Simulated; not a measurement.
# BaMg2Sb2 (P-3m1): comparison of functionals at one structure, by script

How far apart do the functionals lie for BaMg2Sb2 (P-3m1) at one structure? A script is to give a comparison of functionals at one structure; the system is BaMg2Sb2 (P-3m1).

Computed with an electronic-structure code through its Python package. The levels of theory stand in the script.

### 1 The structure

Symmetry: P-3m1, No. 164, trigonal system. Conventional cell: a = 4.770 Å, b = 4.770 Å, c = 8.100 Å, α = 90.00°, β = 90.00°, γ = 120.00°. Ba (site symmetry -3m) is surrounded by 6 Sb at 3.51 Å. Around Mg (site symmetry 3m) lie 4 Sb at 2.89 Å. Sb (site symmetry 3m) has 4 Mg at 2.89 Å as nearest neighbours.

The script holds or builds the structure itself.

### 2 The code

xc_bamg2sb2.py

```python
import csv
import logging
import sys
import warnings

import dft as az

logging.basicConfig(stream=sys.stdout, format="[%(levelname)s] %(message)s")
logger = logging.getLogger("calc")
logger.setLevel(logging.INFO)

warnings.simplefilter("ignore", az.DeckWarning)

lattice = az.Lattice.of(
    (4.77, 0.0, 0.0),
    (-2.385, 4.130941, 0.0),
    (0.0, 0.0, 8.1),
)
sites = [
    ("Ba", (0.0, 0.0, 0.0)),
    ("Mg", (1 / 3, 2 / 3, 0.6247)),
    ("Mg", (2 / 3, 1 / 3, 0.3753)),
    ("Sb", (1 / 3, 2 / 3, 0.268)),
    ("Sb", (2 / 3, 1 / 3, 0.732)),
]
structure = az.Crystal(lattice=lattice)
for symbol, position in sites:
    structure = structure.atom(symbol, position)

setup = (
    structure.calculation()
    .occupations("fixed")
    .pseudopotentials("paw")
    .kpoints(6, 6, 4)
    .stress()
)

rows = []
for value in ["lda", "pbesol", "blyp"]:
    r = setup.functional(value).run().report
    rows.append((value, r["free_energy_ev"] / len(r["lattice"]["sites"]), r["n_iterations"], sum(r["stress_gpa"][i][i] for i in range(3)) / 3, r["n_kpoints"]))

with open("xc.csv", "w", newline="") as handle:
    writer = csv.writer(handle)
    writer.writerow(["functional", "F/atom (eV)", "iterations", "P (GPa)", "k-points"])
    writer.writerows([round(v, 5) if isinstance(v, float) else v for v in row] for row in rows)
print(open("xc.csv").read())
```

### 3 The input behind the calls

The engine receives this input (first run):

```yaml
crystal:
  lattice:
    - [4.77, 0.0, 0.0]
    - [-2.385, 4.130941, 0.0]
    - [0.0, 0.0, 8.1]
  atoms:
    - { symbol: Ba, position: [0.0, 0.0, 0.0] }
    - { symbol: Mg, position: [0.3333333333333333, 0.6666666666666666, 0.6247] }
    - { symbol: Mg, position: [0.6666666666666666, 0.3333333333333333, 0.3753] }
    - { symbol: Sb, position: [0.3333333333333333, 0.6666666666666666, 0.268] }
    - { symbol: Sb, position: [0.6666666666666666, 0.3333333333333333, 0.732] }
kpoints:
  mp_grid:
    grid: [6, 6, 4]
hamiltonian:
  xc: lda
  pseudopotentials:
    kind: paw
scf:
  occupations:
    method: fixed
output:
  stress: true
```

### 4 Launch

The run is started by

```
python xc_bamg2sb2.py
```

What it wrote:

```text
functional,F/atom (eV),iterations,P (GPa),k-points
lda,-4451.6963,7,-1.64454,24
pbesol,-4501.36318,7,-0.32411,24
blyp,-4565.75653,8,2.79586,24
```

Run time: 27 s. Hardware: 1 thread of Arm Neoverse V1, shared host; peak memory 0.51 GiB.

### 5 Inputs of later runs

The engine's inputs for the other runs:

Run 2, against run 1:

```diff
@@ -16 +16 @@
-  xc: lda
+  xc: pbesol
```

Run 3, against run 1:

```diff
@@ -16 +16 @@
-  xc: lda
+  xc: blyp
```

### 6 The runs side by side

From the records of these 3 runs:

```tsv
run	functional	energy (eV/atom)	pressure (GPa)	gap on the mesh (eV)	SCF cycles	CPU time (s)
1	lda	-4451.6963	-1.64	0.81	7	8.2
2	pbesol	-4501.3632	-0.32	0.81	7	8.4
3	blyp	-4565.7565	2.80	1.03	8	9.1
```

Totals hang on method, basis and potentials, so only like runs compare.

### 7 Outcome

| quantity | value |
| --- | --- |
| runs compared | 3 |
| pressure at this cell | -1.6 (lda) to 2.8 GPa (blyp) |
| gap on the mesh | 0.81 (pbesol) to 1.03 eV (blyp) |

What this shows: From lowest to highest: LDA (-1.6 GPa), PBEsol (-0.3 GPa) and BLYP (2.8 GPa). At a fixed cell a lower pressure usually means a smaller equilibrium volume, so LDA prefers the smallest cell and BLYP the largest. Gaps by band count in the reports: LDA 0.81 eV, PBEsol 0.81 eV and BLYP 1.03 eV. What to keep in mind:
- Pressure is positive in compression.
- Total energies of different functionals can't be compared; pressures, moments and gaps at this one structure can.
